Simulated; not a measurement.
# H₂ on a NbAl₃(110) slab cut from the I4/mmm phase: bond length against height over the surface

A grid of calculations on H₂ on a NbAl₃(110) slab cut from the I4/mmm phase (8 atoms of substrate and one adsorbate in a 1 × 1 cell), to see where the energy is lowest and how it rises around there.

Computed with an electronic-structure code (DFT PBE, scalar-relativistic, plane waves, PAW, unless a step's input says otherwise).

21 further runs of the same task are left out: 21 set aside as unsound or not needed.

## (1) The starting structure

Symmetry: I4/mmm, No. 139, tetragonal system. The conventional cell has a = 3.852 Å, b = 3.852 Å, c = 8.635 Å, α = 90.00°, β = 90.00°, γ = 90.00°. Al (site symmetry 4/mmm) is surrounded by 4 Nb at 2.72 Å and 8 Al at 2.89 Å. Al (site symmetry -4m2) is surrounded by 8 Al at 2.72 to 2.89 Å and 4 Nb at 2.89 Å. Nb (site symmetry 4/mmm) has 12 Al at 2.72 to 2.89 Å as nearest neighbours.

Structure file:

```
CELL_PARAMETERS angstrom
-1.92619 1.92619 4.31753
1.92619 -1.92619 4.31753
1.92619 1.92619 -4.31753
ATOMIC_POSITIONS crystal
Al 0.50000 0.50000 0.00000
Al 0.75000 0.25000 0.50000
Al 0.25000 0.75000 0.50000
Nb 0.00000 0.00000 0.00000
```

It goes back to an entry of the Materials Project, which need not be the stable form.

This cell was relaxed beforehand with the same method: volume 16.02 Å³/atom, gap on the mesh none (metal).

## (2) Plan of the scan

Atoms count from 1 in the order of the input.

H2 lies flat over one site of a rigid substrate while its bond length and height are varied.

- distance H9-H10: 8 values from 0.650 to 2.650 Å
- height of the H2 axis above the plane of Al7: 9 values from 0.45 to 3.60 Å

Nothing else is relaxed. Points are written as (first, second).

Below, 8 of the grid's runs; all are launched alike.

## (3) Point (1.181 Å, 0.45 Å)

A dipole layer in the vacuum cancels the field that periodic copies would set up if the slab's two faces differ.

File input.yaml:

```yaml
crystal:
  lattice:
    - [5.1050443413, 0.0, 0.0]
    - [2.1979512366, 4.6076553787, 0.0]
    - [0.0, 0.0, 22.1818333134]
  atoms:
    - { symbol: Al, position: [0.5, 0.0, 0.1803277458] }
    - { symbol: Al, position: [0.0, 0.5, 0.1803277458] }
    - { symbol: Al, position: [0.0, 0.0, 0.2417303512] }
    - { symbol: Nb, position: [0.5, 0.5, 0.2417303512] }
    - { symbol: Al, position: [0.0, 0.5, 0.3077292633] }
    - { symbol: Al, position: [0.5, 0.0, 0.3077292633] }
    - { symbol: Al, position: [0.5, 0.5, 0.3688528896] }
    - { symbol: Nb, position: [0.0, 0.0, 0.3613157757] }
    - { symbol: H, position: [0.1343300938, 0.25, 0.389139761] }
    - { symbol: H, position: [0.3656699062, 0.25, 0.389139761] }
basis:
  ecutwfc: 420
kpoints:
  mp_grid: { grid: [6, 6, 1] }
hamiltonian:
  xc: pbe
scf:
  occupations: { method: gaussian, width: 0.1 }
output:
  forces: true
  eigenvalues: true
efield:
  axis: 3
  dipole_correction: true
  ramp_width: 0.04
```

Started as:

```
$ dft run input.yaml --threads 1 --pin off --max-ram 3072MiB --backend cpu --events-out ev --progress --plain --runs-dir out
```

The program printed, cut to the lines that bear on the results:

```text
Warning: RAYON_NUM_THREADS=1 ignored (pool sized by the plan → 1); use --threads N
[...]
Pseudopotentials: kind: paw
Pseudopotential: Al, paw, valence charge 3, recommended cutoff 420 eV (normal), Al.paw
Pseudopotential: Nb, paw, valence charge 13, recommended cutoff 420 eV (normal), Nb.paw
Pseudopotential: H, paw, valence charge 1, recommended cutoff 420 eV (normal), H.paw
Functional definition: PBE
[...]
Crystal: 10 atoms, lattice volume = 521.767 Å³
Basis set: ecut = 420 eV, 10217 PW (Γ), exchange–correlation on 72×72×300 points (8 copies of the dense FFT grid, shifted against one another)
Bands: 33, of which v1, the nominal top of the filled ones, is band 23 counted from 1 (22 counted from 0)
Symmetry: 1 space group operations
Space group: P1 (ITA 1), of the structure as read, at distance tolerance 8.1e-5 Å
k-points: 20 of 36 (time reversal used)
[...]
SCF iter   1: F=—  HF=-12357.706721 eV  |F-HF|=—  |Δ(HF+E_count)|=         —  Δρ=3.56e-3  dr2=9.75e-2  ethr=1.77e-3  p=0.007 e·Å  D=2.54e-3 V/Å  ΔV_dip=-0.06 eV  dr2_dipole=8.06e-5  V_vac-E_F(+/−)=3.95/4.00 eV  ⟨swp⟩=10.2  Hψ=3981  notcnv=0
[...]
SCF iter   9: F=-12357.696892 eV  HF=-12357.696892 eV  |F-HF|=3.21e-8  |Δ(HF+E_count)|=   1.42e-7  Δρ=1.34e-6  dr2=2.23e-8  ethr=2.17e-10  p=0.009 e·Å  D=2.99e-3 V/Å  ΔV_dip=-0.07 eV  dr2_dipole=1.30e-9  V_vac-E_F(+/−)=3.91/3.98 eV  ⟨swp⟩=16.9  Hψ=3419  notcnv=0
[...]
SCF converged after 9 iterations
Free energy (F): -12357.696892 eV
[...]
E sigma→0 (E₀):  -12357.678279 eV
Entropy (-TS):   -0.037224 eV (-3.722 meV/atom)
Fermi energy:    -0.127625 eV
Dipole field:    D = 0.002960 V/Å  (p = 0.008534 e·Å, saw-weighted, corrected)
Work function:   Φ+ = 3.9147 eV   Φ− = 3.9804 eV
Levels:          The Fermi level and band energies are counted from a zero that moves with the ramp; work functions are not
[...]
--- Forces (eV/Å), atoms counted from 1 ---
  atom   1  Al     0.07181710    -0.00321835     0.81638181
  atom   2  Al     0.02109868     0.06567391     0.78345413
  atom   3  Al     0.04142508     0.03044298    -0.95594068
  atom   4  Nb    -0.12104762    -0.05572936    -0.44441782
  atom   5  Al    -0.24363888    -0.14753032    -0.28099693
  atom   6  Al    -0.01940126    -0.08711626    -0.30864024
  atom   7  Al     0.48491183     0.63297929    -0.24059497
  atom   8  Nb    -0.56941001    -0.29360307    -0.25978518
[...]
--- Band table (eV; the first three rows and the last of 20) ---
[...]
```

Wall time 30 s (1 thread of Arm Neoverse V1, shared host); peak memory 0.66 GiB.

Read from this run: work function 3.91 eV (top face), 3.98 eV (bottom face); dipole along +c 0.009 e·Å per cell.

## (4) Point (1.181 Å, 1.09 Å)

input.yaml, as its differences from that of step 3:

```diff
@@ -14,4 +14,4 @@
     - { symbol: Nb, position: [0.0, 0.0, 0.3613157757] }
-    - { symbol: H, position: [0.1343300938, 0.25, 0.389139761] }
-    - { symbol: H, position: [0.3656699062, 0.25, 0.389139761] }
+    - { symbol: H, position: [0.1343300938, 0.25, 0.4179922003] }
+    - { symbol: H, position: [0.3656699062, 0.25, 0.4179922003] }
 basis:
```

Started as:

```
$ dft run input.yaml --threads 1 --pin off --max-ram 3072MiB --backend cpu --events-out ev --progress --plain --runs-dir out
```

The program printed, cut to the lines that bear on the results:

```text
[...]
SCF converged after 8 iterations
Free energy (F): -12357.916727 eV
[...]
E sigma→0 (E₀):  -12357.902713 eV
Entropy (-TS):   -0.028028 eV (-2.803 meV/atom)
Fermi energy:    -0.340706 eV
Dipole field:    D = -0.015335 V/Å  (p = -0.044219 e·Å, saw-weighted, corrected)
Work function:   Φ+ = 4.3677 eV   Φ− = 4.0275 eV
Levels:          The Fermi level and band energies are counted from a zero that moves with the ramp; work functions are not
[...]
--- Forces (eV/Å), atoms counted from 1 ---
  atom   1  Al     0.04503824     0.02840495     0.88056170
  atom   2  Al     0.04231847     0.04110005     0.86744774
  atom   3  Al     0.03501156     0.00925165    -0.93929404
  atom   4  Nb    -0.12776641    -0.12322527    -0.79128034
  atom   5  Al    -0.18263468    -0.10436603    -0.09264570
  atom   6  Al    -0.04095192    -0.06833407    -0.12988127
  atom   7  Al     0.05194683    -0.06472263     0.05250069
  atom   8  Nb     0.52933675     0.61401327     0.44295479
[...]
--- Band table (eV; the first three rows and the last of 20) ---
[...]
```

Run time: 27 s. Hardware: 1 thread of Arm Neoverse V1, shared host; peak memory 0.66 GiB.

This gives work function 4.37 eV (top face), 4.03 eV (bottom face); dipole along +c -0.044 e·Å per cell.

## (5) The run at (1.181 Å, 1.73 Å)

input.yaml, as its differences from that of step 4:

```diff
@@ -14,4 +14,4 @@
     - { symbol: Nb, position: [0.0, 0.0, 0.3613157757] }
-    - { symbol: H, position: [0.1343300938, 0.25, 0.4179922003] }
-    - { symbol: H, position: [0.3656699062, 0.25, 0.4179922003] }
+    - { symbol: H, position: [0.1343300938, 0.25, 0.4468446396] }
+    - { symbol: H, position: [0.3656699062, 0.25, 0.4468446396] }
 basis:
```

Started as:

```
$ dft run input.yaml --threads 1 --pin off --max-ram 3072MiB --backend cpu --events-out ev --progress --plain --runs-dir out
```

The program printed, cut to the lines that bear on the results:

```text
Warning: RAYON_NUM_THREADS=1 ignored (pool sized by the plan → 1); use --threads N
[...]
Pseudopotentials: kind: paw
Pseudopotential: Al, paw, valence charge 3, recommended cutoff 420 eV (normal), Al.paw
Pseudopotential: Nb, paw, valence charge 13, recommended cutoff 420 eV (normal), Nb.paw
Pseudopotential: H, paw, valence charge 1, recommended cutoff 420 eV (normal), H.paw
Functional definition: PBE
[...]
Crystal: 10 atoms, lattice volume = 521.767 Å³
Basis set: ecut = 420 eV, 10217 PW (Γ), exchange–correlation on 72×72×300 points (8 copies of the dense FFT grid, shifted against one another)
Bands: 33, of which v1, the nominal top of the filled ones, is band 23 counted from 1 (22 counted from 0)
Symmetry: 1 space group operations
Space group: P1 (ITA 1), of the structure as read, at distance tolerance 8.1e-5 Å
k-points: 20 of 36 (time reversal used)
[...]
SCF converged after 8 iterations
Free energy (F): -12357.560377 eV
[...]
E sigma→0 (E₀):  -12357.548823 eV
Entropy (-TS):   -0.023108 eV (-2.311 meV/atom)
Fermi energy:    -0.400119 eV
Dipole field:    D = -0.020582 V/Å  (p = -0.059349 e·Å, saw-weighted, corrected)
Work function:   Φ+ = 4.4990 eV   Φ− = 4.0425 eV
Levels:          The Fermi level and band energies are counted from a zero that moves with the ramp; work functions are not
[...]
--- Forces (eV/Å), atoms counted from 1 ---
  atom   1  Al     0.01660622     0.01844454     0.92651510
  atom   2  Al     0.02328384     0.01530451     0.92792551
  atom   3  Al     0.01077916    -0.00041936    -0.93090001
  atom   4  Nb    -0.02480343    -0.06556150    -1.00264709
  atom   5  Al    -0.04728204    -0.03037986    -0.08292737
  atom   6  Al     0.01032756    -0.01045923    -0.10352414
  atom   7  Al     0.00393910    -0.15378253     0.13195939
  atom   8  Nb     0.40261525     0.42839906     0.70378558
[...]
--- Band table (eV; the first three rows and the last of 20) ---
[...]
```

It took 28 s on 1 thread of Arm Neoverse V1, shared host; peak memory 0.66 GiB.

Read from this run: work function 4.50 eV (top face), 4.04 eV (bottom face); dipole along +c -0.059 e·Å per cell.

## (6) The run at (1.181 Å, 2.60 Å)

input.yaml, as its differences from that of step 5:

```diff
@@ -14,4 +14,4 @@
     - { symbol: Nb, position: [0.0, 0.0, 0.3613157757] }
-    - { symbol: H, position: [0.1343300938, 0.25, 0.4468446396] }
-    - { symbol: H, position: [0.3656699062, 0.25, 0.4468446396] }
+    - { symbol: H, position: [0.1343300938, 0.25, 0.4860659244] }
+    - { symbol: H, position: [0.3656699062, 0.25, 0.4860659244] }
 basis:
@@ -27,2 +27,6 @@
   eigenvalues: true
+  write_density: true
+  write_potential: true
+  elf: true
+  volumetric_format: npy
 efield:
```

Started as:

```
$ dft run input.yaml --threads 1 --pin off --max-ram 3072MiB --backend cpu --events-out ev --progress --plain --runs-dir out
```

The program printed:

```text
[... 37 lines left out ...]
SCF 1 converged in 8 iterations: F = -12357.294660 eV  dr2 = 3.76e-8
WARN: The output density's exchange-correlation potential varies sharply where the density is thin. Do not read a vacuum level from v_tot or v_xc, or from such a field of the output density. On a cell that repeats whose density bears no net charge and no dipole along the vacuum's axis use v_es (v_loc + v_h of the components); under efield.dipole_correction with no amplitude use v_es + v_field, which holds any external_charges[].barrier, or the levels of the report's work_function block, which leave it out; under a non-zero efield.amplitude the vacuum is tilted and has no level; on a cell that repeats and bears such a dipole with no correction it is tilted too, and efield.dipole_correction with no amplitude gives each side of its ramp a level where efield: is served; in a cell that repeats whose density bears a net charge (total_charge, or a fill off its count) it is curved and has none; of a slab under crystal.periodic whose density bears no net charge use v_es, which has a level on each side, short of where the two are joined; of another it falls or rises all the way out and has none; of a slab beside external_charges read slab_vacuum_level instead, which it has where they leave it neutral. The grid or the basis barely resolves most such structure, and the values can differ between equally converged runs; as a rule a tighter scf.convergence.dr2_threshold does not remove it. Where the density itself ripples (under the LDA too) a higher basis.ecutwfc lessens it. The files hold the spikes' plane waves up to the density's cutoff. Files: v_tot_of_output_density and the like, and their columns of v_z.tsv (output.write_potential); v_xc_of_output_density and the like, and their columns of v_comp_z.tsv (output.write_potential_components). Measured: with its Gaussian average of σ = 0.25 Å subtracted twice, the exchange-correlation potential is over 0.1 eV at 504 of the grid points where the equally averaged density (valence and model cores) is under 1e-3 e/Å³, and 0.559 eV at the most among them, at an averaged density of 6.5e-4 e/Å³. The input density's (outcome.potential() and, of a run that writes arrays, v_tot and v_xc) is over 0.1 eV, so measured, at 527 points of its own thin density, 0.558 eV at the most. See output.write_potential in the manual, Limitations
SCF converged after 8 iterations
Free energy (F): -12357.294660 eV
Harris-Foulkes:  -12357.294660 eV  (|F-HF|=4.34e-8)
Internal energy: -12357.273448 eV  (E = F + TS)
E sigma→0 (E₀):  -12357.284054 eV
Entropy (-TS):   -0.021212 eV (-2.121 meV/atom)
Fermi energy:    -0.373646 eV
Dipole field:    D = -0.014964 V/Å  (p = -0.043150 e·Å, saw-weighted, corrected)
Work function:   Φ+ = 4.3995 eV   Φ− = 4.0675 eV
Levels:          The Fermi level and band energies are counted from a zero that moves with the ramp; work functions are not
--- Per-component energies (eV) ---
  E_band       = -691.775768
  E_kinetic    = 934.418288
  E_local      = -18383.921232  (includes V_loc(G=0)·N_el)
  E_nonlocal   = 307.643539
  E_hartree    = 8648.727345
  E_xc         = -596.660041
  E_vxc        = -608.321046  (∫ρ·V_xc dr)
  E_paw        = -8952.420553  (= ΣΔE_a)
  E_vpaw       = -238.464476  (= ΣTr[D̂ρ^β])
  E_aug_tail   = -0.001871  (compensation charges beyond the density's cutoff)
  E_efield     = 0.000323  (sawtooth field / dipole correction)
  E_vefield    = -0.581985  (∫n·V_field dr)
  E_ewald      = 5684.940754
  E_smearing   = -0.021212  (= −TS)
  E_closure    = 0.000000  (closes the sum)
  Σ components = -12357.294660   (vs F -12357.294660, Δ=0.00e0)
--- Forces (eV/Å), atoms counted from 1 ---
  atom   1  Al     0.00015124    -0.00189145     0.91369406
  atom   2  Al    -0.00113391     0.00295834     0.91568799
  atom   3  Al     0.00169115    -0.00195105    -0.84240253
  atom   4  Nb     0.01840475    -0.00121226    -1.04074607
  atom   5  Al     0.00363028    -0.00920311    -0.01328894
  atom   6  Al     0.00847598     0.00861442    -0.01832107
  atom   7  Al     0.02887549    -0.06614586     0.00473293
  atom   8  Nb     0.08174944     0.09844459     0.18019570
  atom   9  H      4.19233227    -0.02818073     0.02410180
  atom  10  H     -4.33418150    -0.00145797    -0.12370034
  max |Σ_I F_I| component: 4.65e-5 eV/Å
--- Band table (eV; the first three rows and the last of 20) ---
  k-point 0: bands = ["-54.9997", "-54.8307", "-31.2863", "-31.0394", "-31.0022", "-30.9972", "-30.9176", "-30.8664", "-9.1713", "-7.0033", "-5.2089", "-4.4138", "-4.0910", "-3.3288", "-2.9964", "-2.5358", "-2.4523", "-1.9278", "-1.7454", "-1.5340", "-1.2019", "-1.0106", "-0.6593", "-0.3434", "0.2384", "1.1683", "1.2259", "1.6697", "2.0684", "2.3405", "2.5320", "2.6165", "2.7671"]
  k-point 1: bands = ["-54.9997", "-54.8307", "-31.2862", "-31.0397", "-31.0092", "-30.9902", "-30.9188", "-30.8669", "-8.9664", "-6.8237", "-5.1845", "-5.0480", "-4.3103", "-3.5242", "-2.9286", "-2.7495", "-2.2202", "-1.9748", "-1.4706", "-1.4026", "-1.2011", "-0.9919", "-0.6640", "-0.3596", "0.0937", "1.0954", "1.2691", "1.5860", "1.7871", "2.0249", "2.6488", "3.0169", "3.1254"]
  k-point 2: bands = ["-54.9997", "-54.8306", "-31.2862", "-31.0404", "-31.0157", "-30.9836", "-30.9213", "-30.8677", "-8.3719", "-6.4367", "-6.1405", "-5.1297", "-4.5683", "-3.8820", "-3.3505", "-3.0990", "-2.2205", "-1.7608", "-1.2971", "-1.2480", "-1.0844", "-0.9798", "-0.6136", "-0.1059", "0.3114", "0.8542", "1.1566", "1.3970", "1.8313", "2.1138", "2.5653", "2.9544", "3.2920"]
  k-point 19: bands = ["-54.9997", "-54.8306", "-31.2857", "-31.0422", "-31.0017", "-30.9983", "-30.9187", "-30.8698", "-7.5711", "-6.8298", "-5.7831", "-5.6963", "-5.0031", "-4.2071", "-3.2373", "-2.6466", "-2.5289", "-2.0805", "-1.3773", "-1.2145", "-0.7477", "-0.4771", "-0.2670", "-0.2425", "-0.0943", "0.2332", "0.4325", "1.0995", "1.5880", "2.0963", "2.6700", "3.0516", "3.3146"]
```

It took 40 s on 1 thread of Arm Neoverse V1, shared host; peak memory 0.66 GiB.

From the log: work function 4.40 eV (top face), 4.07 eV (bottom face); dipole along +c -0.043 e·Å per cell.

Density in a lattice plane of the grid's cell (edges 5.11 and 22.18 Å, at 0.000 of the third edge), which holds Al and Nb.

Ten even steps from ' ' (0.00 e/Å³) to '@' (4.98 e/Å³):
```
            
            
            
            
            
            
            
            
            
            
            
::          
@@::      ::
            
            
            
            
            
            
            
```
Columns run along the first of these edges and rows up along the second, over one cell in 6 and 20 even steps from the bottom left corner. Atoms in the plane (fractional): Al at (0.50, 0.18), Al at (0.00, 0.24), Al at (0.50, 0.31), Nb at (0.00, 0.36).

ELF in the same plane.

Ten even steps from '0' (0.00) to '9' (0.95):
```
000000
000000
000000
000000
000000
000000
000000
000000
047600
079910
000000
711221
456565
455255
244644
366066
136263
003430
000000
000000
```
Columns run along the first of these edges and rows up along the second, over one cell in 6 and 20 even steps from the bottom left corner. Atoms in the plane (fractional): Al at (0.50, 0.18), Al at (0.00, 0.24), Al at (0.50, 0.31), Nb at (0.00, 0.36).

Both are smooth fields of the valence electrons: close to the nuclei they are not physical.

The highest ELF values outside the cores: 1.00 outside the outer layer, 1.0 Å from H; 1.00 at H; 1.00 beside H, off the lines to its neighbours, 1.2 Å from H.

## (7) The run at (1.495 Å, 2.05 Å)

input.yaml, as its differences from that of step 6:

```diff
@@ -14,4 +14,4 @@
     - { symbol: Nb, position: [0.0, 0.0, 0.3613157757] }
-    - { symbol: H, position: [0.1343300938, 0.25, 0.4860659244] }
-    - { symbol: H, position: [0.3656699062, 0.25, 0.4860659244] }
+    - { symbol: H, position: [0.1035761984, 0.25, 0.4612708593] }
+    - { symbol: H, position: [0.3964238016, 0.25, 0.4612708593] }
 basis:
@@ -27,6 +27,2 @@
   eigenvalues: true
-  write_density: true
-  write_potential: true
-  elf: true
-  volumetric_format: npy
 efield:
```

Started as:

```
$ dft run input.yaml --threads 1 --pin off --max-ram 3072MiB --backend cpu --events-out ev --progress --plain --runs-dir out
```

The program printed, cut to the lines that bear on the results:

```text
Warning: RAYON_NUM_THREADS=1 ignored (pool sized by the plan → 1); use --threads N
[...]
Pseudopotentials: kind: paw
Pseudopotential: Al, paw, valence charge 3, recommended cutoff 420 eV (normal), Al.paw
Pseudopotential: Nb, paw, valence charge 13, recommended cutoff 420 eV (normal), Nb.paw
Pseudopotential: H, paw, valence charge 1, recommended cutoff 420 eV (normal), H.paw
Functional definition: PBE
[...]
Crystal: 10 atoms, lattice volume = 521.767 Å³
Basis set: ecut = 420 eV, 10217 PW (Γ), exchange–correlation on 72×72×300 points (8 copies of the dense FFT grid, shifted against one another)
Bands: 33, of which v1, the nominal top of the filled ones, is band 23 counted from 1 (22 counted from 0)
Symmetry: 1 space group operations
Space group: P1 (ITA 1), of the structure as read, at distance tolerance 8.1e-5 Å
k-points: 20 of 36 (time reversal used)
[...]
SCF converged after 8 iterations
Free energy (F): -12356.508658 eV
[...]
E sigma→0 (E₀):  -12356.497131 eV
Entropy (-TS):   -0.023054 eV (-2.305 meV/atom)
Fermi energy:    -0.604110 eV
Dipole field:    D = -0.045333 V/Å  (p = -0.130715 e·Å, saw-weighted, corrected)
Work function:   Φ+ = 5.0438 eV   Φ− = 4.0382 eV
Levels:          The Fermi level and band energies are counted from a zero that moves with the ramp; work functions are not
[...]
--- Forces (eV/Å), atoms counted from 1 ---
  atom   1  Al     0.01207655     0.01690137     0.92678510
  atom   2  Al     0.01781990     0.01331085     0.93105695
  atom   3  Al     0.01206651    -0.00187400    -0.94277405
  atom   4  Nb    -0.01184951    -0.07777353    -0.99040484
  atom   5  Al    -0.02592845    -0.03926696    -0.06368299
  atom   6  Al     0.00831563     0.00346210    -0.08805039
  atom   7  Al    -0.09222329    -0.22700868     0.32363339
  atom   8  Nb     0.35370911     0.44394764     1.01025176
[...]
--- Band table (eV; the first three rows and the last of 20) ---
[...]
```

Run time: 29 s. Hardware: 1 thread of Arm Neoverse V1, shared host; peak memory 0.65 GiB.

Read from this run: work function 5.04 eV (top face), 4.04 eV (bottom face); dipole along +c -0.131 e·Å per cell.

(Continued in part 2 of 2.)
